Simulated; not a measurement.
# Se: stress in a strained cell

Aim: deform Se (equal xx and yy strain of -2 %) and compute stress, forces and field gradients with LAPW, PAW and all-electron datasets made for the crystal.

Program: an electronic-structure code. Level of theory: DFT PBEsol, scalar-relativistic. These are calculated values, not measurements.

### Step 1. The starting structure

The structure is trigonal, space group P3_221 (No. 154). Conventional cell: a = 4.355 Å, b = 4.355 Å, c = 4.949 Å, α = 90.00°, β = 90.00°, γ = 120.00°. Around Se (site symmetry 2) lie 2 Se at 2.32 Å.

As a file:

```
CELL_PARAMETERS angstrom
4.35517 0.00000 0.00000
-2.17758 3.77169 0.00000
0.00000 0.00000 4.94945
ATOMIC_POSITIONS crystal
Se 0.21700 0.00000 0.16667
Se 0.00000 0.21700 0.83333
Se 0.78300 0.78300 0.50000
```

Atoms are numbered in the order of the input: Se1, Se2, Se3.

### Step 2. The deformed structure

Space group P3_221 before, P3_221 after.

### Step 3. All-electron LAPW

Input file input.yaml:

```yaml
crystal:
  lattice:
    - [4.268066284, 0.0, 0.0]
    - [-2.134033142, 3.696253827, 0.0]
    - [0.0, 0.0, 4.94945]
  atoms:
    - { symbol: Se, position: [0.217, 0.0, 0.1666666667] }
    - { symbol: Se, position: [0.0, 0.217, 0.8333333333] }
    - { symbol: Se, position: [0.783, 0.783, 0.5] }
kpoints:
  mp_grid: { grid: [8, 8, 6] }
  band_path:
    path:
      - [0.0, 0.0, 0.0]
      - [0.5, 0.0, 0.0]
      - [0.3333333333, 0.3333333333, 0.0]
      - [0.0, 0.0, 0.0]
      - [0.0, 0.0, 0.5]
      - [0.5, 0.0, 0.5]
      - [0.3333333333, 0.3333333333, 0.5]
      - [0.0, 0.0, 0.5]
      - [0.5, 0.0, 0.5]
    npoints: 5
scf:
  occupations: { method: fermi_dirac, width: 0.02 }
hamiltonian:
  xc: pbesol
  pseudopotentials: { kind: all_electron, lapw: { basis_error: 0.001 } }
output:
  forces: true
  stress: true
  eigenvalues: true
```

Command:

```bash
dft run input.yaml --threads 1 --pin off --max-ram 4096MiB --backend cpu --events-out ev --progress --plain --runs-dir out
```

Log, shortened:

```text
LAPW: plane waves up to 9.639 Å⁻¹, error target 1.0e-3 eV per atom; small_component_spin mean_spin; Se in spheres of 1.151 Å, 24 of its electrons in bands, Dirac shells []
[...]
Pseudopotentials: kind: all_electron
Pseudopotential: Se, LAPW, valence charge 24, Koelling and Harmon's equation, gaussian nucleus
Functional definition: PBEsol
[...]
Crystal: 3 atoms, lattice volume = 78.082 Å³
Basis set: ecut = 354.00291452022765 eV, 1191 PW (Γ), exchange–correlation at level 2
Bands: 44, of which v1, the nominal top of the filled ones, is band 36 counted from 1 (35 counted from 0)
Symmetry: 6 space group operations
Space group: P3221 (ITA 154), of the structure as read, at distance tolerance 4.3e-5 Å
k-points: 50 of 384 (time reversal used)
[...]
SCF iter   1: F=—  HF=-198242.320292 eV  |F-HF|=—  |Δ(HF+E_count)|=         —  Δρ=2.15e-2  dr2=2.41e-1  ethr=3.36e-4  ⟨swp⟩=2.8  Hψ=13729  notcnv=0
[...]
the basis was enlarged: its passes take 326.1 KiB over the memory plan, 1 of 1 planned eigensolver slots
[...]
SCF iter   8: F=-198242.234257 eV  HF=-198242.234257 eV  |F-HF|=6.84e-8  |Δ(HF+E_count)|=   1.63e-6  Δρ=7.19e-6  dr2=5.46e-8  ethr=1.40e-9  ⟨swp⟩=3.0  Hψ=6322  notcnv=0
[...]
NSCF: frozen V_eff on 41 k-points
SCF converged after 8 iterations
Free energy (F): -198242.234257 eV
[...]
E sigma→0 (E₀):  -198242.234257 eV
Fermi energy:    8.497077 eV
[...]
--- Forces (eV/Å), atoms counted from 1 ---
  atom   1  Se     1.45056319     0.00000000     0.00000000
  atom   2  Se    -0.72528159     1.25622457    -0.00000000
  atom   3  Se    -0.72528159    -1.25622457     0.00000000
[...]
--- Stress (GPa, compression-positive) ---
        3.987950       0.000000      -0.000000
        0.000000       3.987950      -0.000000
       -0.000000      -0.000000       7.386499
  P = ⅓ Tr σ = 5.1208 GPa (51.208 kbar)
--- Band table (eV; the first three rows and the last of 50) ---
[...]
```

Run time: 2.2 min. Hardware: 1 thread of Arm Neoverse V1, shared host; peak memory 0.48 GiB.

In short: pressure 5.12 GPa; gap 0.81 eV, indirect from L–H to H; largest force 1.451 eV/Å.

### Step 4. PAW with frozen cores

Input file input.yaml:

```yaml
crystal:
  lattice:
    - [4.268066284, 0.0, 0.0]
    - [-2.134033142, 3.696253827, 0.0]
    - [0.0, 0.0, 4.94945]
  atoms:
    - { symbol: Se, position: [0.217, 0.0, 0.1666666667] }
    - { symbol: Se, position: [0.0, 0.217, 0.8333333333] }
    - { symbol: Se, position: [0.783, 0.783, 0.5] }
kpoints:
  mp_grid: { grid: [8, 8, 6] }
scf:
  occupations: { method: fermi_dirac, width: 0.02 }
hamiltonian:
  xc: pbesol
  pseudopotentials: { kind: paw }
output:
  forces: true
  stress: true
  eigenvalues: true
  efg: { contact_densities: true }
```

Command:

```bash
dft run input.yaml --threads 1 --pin off --max-ram 4096MiB --backend cpu --events-out ev --progress --plain --runs-dir out
```

Log, shortened:

```text
[...]
Pseudopotentials: kind: paw
Pseudopotential: Se, paw, valence charge 16, recommended cutoff 420 eV (normal)
[... 1 set-up line as earlier in the session ...]
[...]
Crystal: 3 atoms, lattice volume = 78.082 Å³
Basis set: ecut = 420 eV, 1499 PW (Γ), exchange–correlation on 60×60×72 points (8 copies of the dense FFT grid, shifted against one another)
Bands: 29, of which v1, the nominal top of the filled ones, is band 24 counted from 1 (23 counted from 0)
[... 2 set-up lines as earlier in the session ...]
k-points: 50 of 384 (time reversal used)
[...]
SCF iter   1: F=—  HF=-16272.415604 eV  |F-HF|=—  |Δ(HF+E_count)|=         —  Δρ=2.37e-3  dr2=2.94e-3  ethr=1.77e-3  ⟨swp⟩=6.2  Hψ=6351  notcnv=0
[...]
  atom   1  Se     1.45569686     0.00000000    -0.00000000
  atom   2  Se    -0.72784843     1.26067046    -0.00000000
  atom   3  Se    -0.72784843    -1.26067046    -0.00000000
[...]
--- Stress (GPa, compression-positive) ---
        3.991362       0.000000      -0.000000
        0.000000       3.991362      -0.000000
       -0.000000      -0.000000       7.399186
  P = ⅓ Tr σ = 5.1273 GPa (51.273 kbar)
--- PAW observables at the nuclei: V_zz in 10²¹ V/m², potentials from the cell's mean, atoms counted from 1 ---
  atom   1  Se V_zz =   -48.577681   η = 0.4175   by run symmetry: allowed
            electrostatic potential = -4708.105503 V   contact ρ = 262418.765380 e/Å³
  atom   2  Se V_zz =   -48.577681   η = 0.4175   by run symmetry: allowed
            electrostatic potential = -4708.105503 V   contact ρ = 262418.765380 e/Å³
  atom   3  Se V_zz =   -48.577681   η = 0.4175   by run symmetry: allowed
            electrostatic potential = -4708.105503 V   contact ρ = 262418.765380 e/Å³
--- Band table (eV; the first three rows and the last of 50) ---
[...]
```

It took 13 s on 1 thread of Arm Neoverse V1, shared host; peak memory 0.37 GiB.

This run gives: pressure 5.13 GPa; gap on the k mesh 0.98 eV; largest force 1.456 eV/Å; Vzz Se1 -48.6 (η = 0.42) (10²¹ V/m²).

### Step 5. Datasets made for this crystal

input.yaml: that of step 4 with these lines changed.

```diff
@@ -15,3 +15,3 @@
   xc: pbesol
-  pseudopotentials: { kind: paw }
+  pseudopotentials: { kind: all_electron, datasets: crystal }
 output:
```

Command:

```bash
dft run input.yaml --threads 1 --pin off --max-ram 4096MiB --backend cpu --events-out ev --progress --plain --runs-dir out
```

Log:

```text
hamiltonian.pseudopotentials.datasets: crystal makes datasets for this crystal and solves the spheres of its atoms anew in each pass: cutoff 200.0 eV, the density's 1000.0 eV; for an error of 0.50 meV an atom under PBE, 1.5 meV for the cell; an energy difference from a run of another recipe may be off by several times the error for the cell, under r2SCAN by more, where some 0.1 meV an atom stays at smaller errors; Se in spheres of 1.148 Å, 6 of its electrons in bands, 10 on its site; only band paths and densities of states list, in semicore columns, the levels of the semicore shells that are solved separately: 3d of Se
Engine: dft
[... 1 set-up line as earlier in the session ...]
Pseudopotential: Se, paw, valence charge 16, recommended cutoff 200 eV (normal), Koelling and Harmon's equation, gaussian nucleus
[... 1 set-up line as earlier in the session ...]
  exchange = pbesol_x
  correlation = pbesol_c
Crystal: 3 atoms, lattice volume = 78.082 Å³
Basis set: ecut = 200 eV, 515 PW (Γ), exchange–correlation on 48×48×54 points (8 copies of the dense FFT grid, shifted against one another)
Bands: 13, of which v1, the nominal top of the filled ones, is band 9 counted from 1 (8 counted from 0)
[... 2 set-up lines as earlier in the session ...]
k-points: 50 of 384 (time reversal used)
Non-local potential: Se, projectors of the file, l = 0: 1, l = 1: 1
PAW form: soft (Blöchl's): semilocal exchange-correlation on the pseudo side does not see the compensation charge
PAW one-centre angular grid: Se, 110 points (default); XC on its mesh's 1843 points in the sphere
Initial density: superposition of atomic densities (neutral atoms: chi_scale 0, normalization atom)
Initial wavefunctions: pseudopotential atomic-orbital guess
Functional: x = pbesol(κ = 0.804, μ = 0.12345679012345678), c = pbesol(β = 0.046)
iter 1 solved again at ethr=1.86e-3 eV; its pass at ethr=1.00e-1 eV (dr2=3.35e-1 eV) is discarded
SCF iter   1: F=—  HF=-198242.322273 eV  |F-HF|=—  |Δ(HF+E_count)|=         —  Δρ=2.74e-2  dr2=3.55e-1  ethr=1.86e-3  ⟨swp⟩=4.2  Hψ=4063  notcnv=0
preconditioner: auto → Resta (q_TF=auto, 2.136 Å⁻¹)  ε∞=4.1  [insulator: Δε(μ)=1.099 eV  Ē_g=10.047 eV  σ=0.020 eV  W_gap=1.00  n_scr=20 (ndim 8)  ℏωp=17.8 eV  f_vac=0.000  D(μ)=0.00/eV (n_scr^D=0)  ε∞_Penn≈4.1]
SCF iter   2: F=—  HF=-198242.253508 eV  |F-HF|=—  |Δ(HF+E_count)|=   6.88e-2  Δρ=1.43e-2  dr2=9.97e-2  ethr=1.86e-3  ⟨swp⟩=2.1  Hψ=1303  notcnv=0  defer=1
iter 3 solved again at ethr=7.47e-6 eV; its pass at ethr=5.54e-4 eV (dr2=1.34e-3 eV) is discarded
SCF iter   3: F=—  HF=-198242.234798 eV  |F-HF|=—  |Δ(HF+E_count)|=   1.87e-2  Δρ=1.49e-3  dr2=1.36e-3  ethr=7.47e-6  ⟨swp⟩=3.8  Hψ=3471  notcnv=0  defer=24
SCF iter   4: F=—  HF=-198242.235164 eV  |F-HF|=—  |Δ(HF+E_count)|=   3.66e-4  Δρ=6.31e-4  dr2=2.71e-4  ethr=7.47e-6  ⟨swp⟩=2.2  Hψ=1145  notcnv=0  defer=9
SCF iter   5: F=—  HF=-198242.235314 eV  |F-HF|=—  |Δ(HF+E_count)|=   1.51e-4  Δρ=2.70e-4  dr2=4.99e-5  ethr=1.51e-6  ⟨swp⟩=2.1  Hψ=1143  notcnv=0  defer=5
SCF iter   6: F=—  HF=-198242.235340 eV  |F-HF|=—  |Δ(HF+E_count)|=   2.57e-5  Δρ=1.17e-4  dr2=9.45e-6  ethr=2.77e-7  ⟨swp⟩=2.1  Hψ=1124  notcnv=0  defer=4
SCF iter   7: F=—  HF=-198242.235345 eV  |F-HF|=—  |Δ(HF+E_count)|=   5.08e-6  Δρ=2.52e-5  dr2=4.56e-7  ethr=5.25e-8  ⟨swp⟩=2.1  Hψ=1128  notcnv=0  defer=5
SCF iter   8: F=-198242.235346 eV  HF=-198242.235346 eV  |F-HF|=2.04e-9  |Δ(HF+E_count)|=   2.78e-7  Δρ=2.46e-6  dr2=4.58e-9  ethr=2.54e-9  ⟨swp⟩=3.1  Hψ=1359  notcnv=0  defer=3
SCF 1 converged in 8 iterations: F = -198242.235334 eV  dr2 = 4.58e-9
  Residual-converged pass: ⟨swp⟩=3.7  Hψ=1598  notcnv=0  max |occ|·‖R‖ = 6.4e-6 eV (tolerance 6.5e-6 eV)  dr2=4.62e-9  dr2_onsite=2.78e-9  max |Δocc| = 8.9e-16
SCF converged after 8 iterations
Free energy (F): -198242.235334 eV
Harris-Foulkes:  -198242.235334 eV  (|F-HF|=2.04e-9)
Internal energy: -198242.235334 eV  (E = F + TS)
E sigma→0 (E₀):  -198242.235334 eV
Past the cutoff: the bands carry plane waves up to 1.75 times it, of which those up to 1.5 times it add -0.000723 eV an atom, each by itself; the spheres take 0.000107 eV an atom off the energy for waves past 1.75 times it
By the cutoff:   a pressure is off by up to 0.005 GPa (1.2 times the spheres' own share and the shells' term, over an atom's volume, and 0.004 GPa: a bound that held against runs at twice the plane waves)
Past the cutoffs: a stress includes 0.0018 GPa for waves and charges beyond them, in addition to the slope of what the spheres take
In the spheres:  the bands' charges fall short by 1.3e-7 e at most (sound up to 1e-3), those of shells solved beside the bands by 5.0e-8 e (sound up to 5e-4)
Fermi energy:    8.497184 eV
--- Per-component energies (eV) ---
  The terms above E_closure are by the made datasets' own strengths, without shells solved beside the bands.
--- Forces (eV/Å), atoms counted from 1 ---
  atom   1  Se     1.45099459     0.00000000    -0.00000000
  atom   2  Se    -0.72549730     1.25659818    -0.00000000
  atom   3  Se    -0.72549730    -1.25659818    -0.00000000
  max |Σ_I F_I| component: 1.25e-16 eV/Å
--- Stress (GPa, compression-positive) ---
        3.984272      -0.000000      -0.000000
       -0.000000       3.984272      -0.000000
       -0.000000      -0.000000       7.383514
  P = ⅓ Tr σ = 5.1174 GPa (51.174 kbar)
  It holds what live shells' own plane waves past their cutoff add
--- PAW observables at the nuclei: V_zz in 10²¹ V/m², potentials from the cell's mean, atoms counted from 1 ---
  atom   1  Se V_zz =   -48.996870   η = 0.4187   by run symmetry: allowed
            electrostatic potential = -4706.451964 V   contact ρ = 262486.709394 e/Å³
  atom   2  Se V_zz =   -48.996870   η = 0.4187   by run symmetry: allowed
            electrostatic potential = -4706.451964 V   contact ρ = 262486.709391 e/Å³
  atom   3  Se V_zz =   -48.996870   η = 0.4187   by run symmetry: allowed
            electrostatic potential = -4706.451964 V   contact ρ = 262486.709391 e/Å³
--- Band table (eV; the first three rows and the last of 50) ---
  k-point 0: bands = ["-8.4329", "-3.9741", "-3.9741", "3.9541", "3.9541", "4.0955", "5.7247", "5.7247", "7.5906", "10.0377", "10.0377"]
  k-point 1: bands = ["-8.2941", "-5.1988", "-2.7411", "3.4741", "4.1682", "4.2286", "5.8281", "5.9393", "7.3575", "9.7514", "9.8129"]
  k-point 2: bands = ["-7.8818", "-6.3004", "-1.7040", "2.8827", "4.3391", "4.4052", "6.0628", "6.3931", "6.8395", "9.3663", "9.4230"]
  k-point 49: bands = ["-6.8009", "-6.7503", "-2.5025", "1.7185", "2.7846", "2.8491", "6.6273", "7.3988", "7.9788", "8.9941", "10.9551"]
```

Wall time 13 s (1 thread of Arm Neoverse V1, shared host); peak memory 0.44 GiB.

Read from it: pressure 5.12 GPa; gap on the k mesh 0.99 eV; largest force 1.451 eV/Å; Vzz Se1 -49.0 (η = 0.42) (10²¹ V/m²).

### Step 6. Side by side

Stress (GPa, compression positive):

```csv
method,xx,yy,zz,yz,xz,xy
LAPW,3.99,3.99,7.39,0.00,0.00,0.00
PAW,3.99,3.99,7.40,0.00,0.00,0.00
crystal datasets,3.98,3.98,7.38,0.00,0.00,0.00
```

Forces (eV/Å):

```csv
atom,LAPW x,LAPW y,LAPW z,PAW x,PAW y,PAW z,crystal datasets x,crystal datasets y,crystal datasets z
Se1,1.451,0.000,0.000,1.456,0.000,0.000,1.451,0.000,0.000
Se2,-0.725,1.256,0.000,-0.728,1.261,0.000,-0.725,1.257,0.000
Se3,-0.725,-1.256,0.000,-0.728,-1.261,0.000,-0.725,-1.257,0.000
```

```
          method  pressure (GPa)  gap on the k mesh (eV)  largest force (eV/Å)  Vzz Se1 (10²¹ V/m²)  SCF cycles, by the record's count
            LAPW            5.12                    0.99                 1.451                    –                                  8
             PAW            5.13                    0.98                 1.456               -48.58                                  6
crystal datasets            5.12                    0.99                 1.451               -49.00                                  8
```

### Step 7. Results

| quantity | value |
| --- | --- |
| pressure | LAPW 5.12, PAW 5.13, crystal datasets 5.12 GPa |
| largest shear or deviatoric stress (LAPW) | 2.27 GPa |

The largest part of the stress beyond the pressure is 2.27 GPa in size, in the zz component; the atoms are carried along and not relaxed. No run of the undeformed cell stands beside it, so pressure and stress hold what the given cell had before the change, as far as its symmetry allows. PAW: stress within 0.02 GPa of LAPW, forces within 6 meV/Å. Crystal datasets: stress within 0.01 GPa of LAPW, forces within 1 meV/Å.
